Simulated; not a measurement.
# C₂H₅BCl₂O: trial inputs and their diagnosis

3 inputs were typed for C₂H₅BCl₂O. Each is run as it stands; the log then has to tell whether the result can be used.

Computed with an electronic-structure code, Gaussian basis. Level: the settings change from run to run.

### Step 1. The molecule

The structure was relaxed beforehand with PBE0-D4 in a triple-zeta def2 set.

11 atoms, charge 0, spin multiplicity 1.

Atoms are counted from 1 here; the program's logs count them from 0.

Bond lengths: C1–B2 1.582 Å, C1–H7 1.094 Å, C1–H8 1.095 Å, C1–H9 1.093 Å, B2–C3 1.582 Å, B2–Cl5 1.951 Å, B2–H10 1.202 Å, C3–O4 1.288 Å, C3–Cl6 1.713 Å, O4–H11 0.971 Å. Angles: B2–C1–H7 113.6°, B2–C1–H8 110.8°, B2–C1–H9 109.9°, H7–C1–H8 107.9°, H7–C1–H9 107.5°, H8–C1–H9 106.9°, C1–B2–C3 118.2°, C1–B2–Cl5 112.8°, C1–B2–H10 119.0°, C3–B2–Cl5 84.1°, C3–B2–H10 109.1°, Cl5–B2–H10 108.1°, B2–C3–O4 122.5°, B2–C3–Cl6 123.2°, O4–C3–Cl6 114.3°, C3–O4–H11 112.3°.

### Step 2. Attempt 1

File in.yaml:

```yaml
crystal:
  periodic: [true, true, true]
  atoms:
    - {symbol: C, position_ang: [0.381563, -1.282935, -0.953739]}
    - {symbol: B, position_ang: [-0.001619, -0.469522, 0.421376]}
    - {symbol: C, position_ang: [-0.413149, 0.976595, 0.392383]}
    - {symbol: O, position_ang: [-1.142962, 1.516225, 1.245417]}
    - {symbol: Cl, position_ang: [1.595104, 0.133989, 1.349667]}
    - {symbol: Cl, position_ang: [0.148575, 2.054173, -0.884551]}
    - {symbol: H, position_ang: [1.061729, -0.708377, -1.571559]}
    - {symbol: H, position_ang: [-0.481463, -1.456440, -1.512663]}
    - {symbol: H, position_ang: [0.888558, -2.216742, -0.737637]}
    - {symbol: H, position_ang: [-0.667020, -1.110761, 1.211289]}
    - {symbol: H, position_ang: [-1.224942, 2.507244, 1.124647]}
basis:
  gaussian: {orbitals: def2-mTZVP}
hamiltonian: {xc: {name: r2SCAN0}}
```

Launch:

```bash
$ dft run in.yaml --threads 4 --pin off --events-out ev --progress --plain --max-ram 10444MiB
```

The program printed:

```text
Error: YAML parse error: error: line 2 column 3: crystal: missing field `lattice` (a structure is typed as `lattice` and `atoms`, a molecule's as `atoms` in Å alone, or read from a run's directory, `checkpoint`)
 --> <input>:2:3
  |
1 | crystal:
2 |   periodic: [true, true, true]
  |   ^ crystal: missing field `lattice` (a structure is typed as `lattice` and `atoms`, a molecule's as `atoms` in Å alone, or read from a run's directory, `checkpoint`)
3 |   atoms:
4 |     - {symbol: C, position_ang: [0.381563, -1.282935, -0.953739]}
  |
```

Wall time 0.05 s (4 threads of AMD EPYC 7B13, shared host).

Diagnosis: Refused before any calculation. The molecule is marked periodic without a cell. Its coordinates are also moved off the relaxed structure. To mend it, set periodic to false, or give a lattice.

### Step 3. Attempt 2

File in.yaml:

```yaml
crystal:
  periodic: [false, false, false]
  atoms:
    - {symbol: C, position_ang: [0.371770, -1.268826, -0.941898]}
    - {symbol: B, position_ang: [0.003896, -0.533321, 0.409552]}
    - {symbol: C, position_ang: [-0.392656, 0.996838, 0.342944]}
    - {symbol: O, position_ang: [-1.144024, 1.555530, 1.227216]}
    - {symbol: Cl, position_ang: [1.574112, 0.121952, 1.364292]}
    - {symbol: Cl, position_ang: [0.150137, 2.052844, -0.891405]}
    - {symbol: H, position_ang: [1.037005, -0.689285, -1.587973]}
    - {symbol: H, position_ang: [-0.531409, -1.506746, -1.514409]}
    - {symbol: H, position_ang: [0.869207, -2.217713, -0.725819]}
    - {symbol: H, position_ang: [-0.708531, -1.090009, 1.201711]}
    - {symbol: H, position_ang: [-1.164207, 2.521836, 1.136389]}
basis:
  gaussian: {orbitals: def2-TZVP}
hamiltonian: {xc: {name: HF}}
correlation: {active_space: {window: {electrons: 6, orbitals: 2}}}
scf: {lower_state_search: full}
```

The command is unchanged.

The program printed:

```text
Functional definition: HF
  name "HF"
  cite "Fock, Z. Phys. 61, 126 (1930) doi:10.1007/BF01340294"
  parent pbe
  exchange = exact_x
  correlation = 0
1480 factors; integrals over basis functions are off by at most 1.6e-3 eV
mean field evaluation 1: about -29853.8435 eV, gradient 4.0e1 eV
mean field evaluation 2: about -29854.1610 eV, gradient 4.1e1 eV
mean field evaluation 4: about -29858.2054 eV, gradient 4.8e0 eV
mean field evaluation 8: about -29858.2937 eV, gradient 4.8e-1 eV
mean field -29858.29522744 eV, -1097.2721109291 hartree, gradient 3.0e-6 eV, S^2 0.000000; 0 other end points of the search recorded, 0 dependent functions left out
reference -29858.29522744 eV, -1097.2721109291 hartree; 32, 32 occupied and 196, 196 virtual orbitals, 1480 factors
Error: 6 electrons in 2 orbitals form no window around the highest filled level of the reference
```

It took 2.5 s on 4 threads of AMD EPYC 7B13, shared host.

What is wrong: It ended in an error. The active space doesn't fit the electrons. Fix: choose a window whose electrons and orbitals fit the reference.

### Step 4. Attempt 3

File in.yaml:

```yaml
crystal:
  periodic: [false, false, false]
  atoms:
    - {symbol: C, position_ang: [0.371770, -1.268826, -0.941898]}
    - {symbol: B, position_ang: [0.003896, -0.533321, 0.409552]}
    - {symbol: C, position_ang: [-0.392656, 0.996838, 0.342944]}
    - {symbol: O, position_ang: [-1.144024, 1.555530, 1.227216]}
    - {symbol: Cl, position_ang: [1.574112, 0.121952, 1.364292]}
    - {symbol: Cl, position_ang: [0.150137, 2.052844, -0.891405]}
    - {symbol: H, position_ang: [1.037005, -0.689285, -1.587973]}
    - {symbol: H, position_ang: [-0.531409, -1.506746, -1.514409]}
    - {symbol: H, position_ang: [0.869207, -2.217713, -0.725819]}
    - {symbol: H, position_ang: [-0.708531, -1.090009, 1.201711]}
    - {symbol: H, position_ang: [-1.164207, 2.521836, 1.136389]}
basis:
  gaussian: {orbitals: def2-mTZVPP}
hamiltonian: {xc: {name: HF}}
correlation: {method: mp2, frozen_orbitals: {C: 0}}
output: {forces: true}
```

The command is unchanged.

The program printed:

```text
Functional definition: HF
  name "HF"
  cite "Fock, Z. Phys. 61, 126 (1930) doi:10.1007/BF01340294"
  parent pbe
  exchange = exact_x
  correlation = 0
Error: "frozen_orbitals" has no count for B
```

Wall time 0.1 s (4 threads of AMD EPYC 7B13, shared host).

**Diagnosis.** Refused before any calculation. Frozen orbitals are typed for one element alone, and the program wants a count for each. To mend it, leave frozen_orbitals out, or give every element a count that its core really has.

### Step 5. Summary

| attempt | level | ended | cause | time |
| --- | --- | --- | --- | --- |
| 1 | r2SCAN0/def2-mTZVP | refused | the molecule is marked periodic without a cell | 0.05 s |
| 2 | HF/def2-TZVP | stopped by an error | the active space doesn't fit the electrons | 2.5 s |
| 3 | MP2/def2-mTZVPP | refused | frozen orbitals are typed for one element alone, and the program wants a count for each | 0.1 s |

2 refused, 1 stopped by an error. A refusal costs next to no computing time.
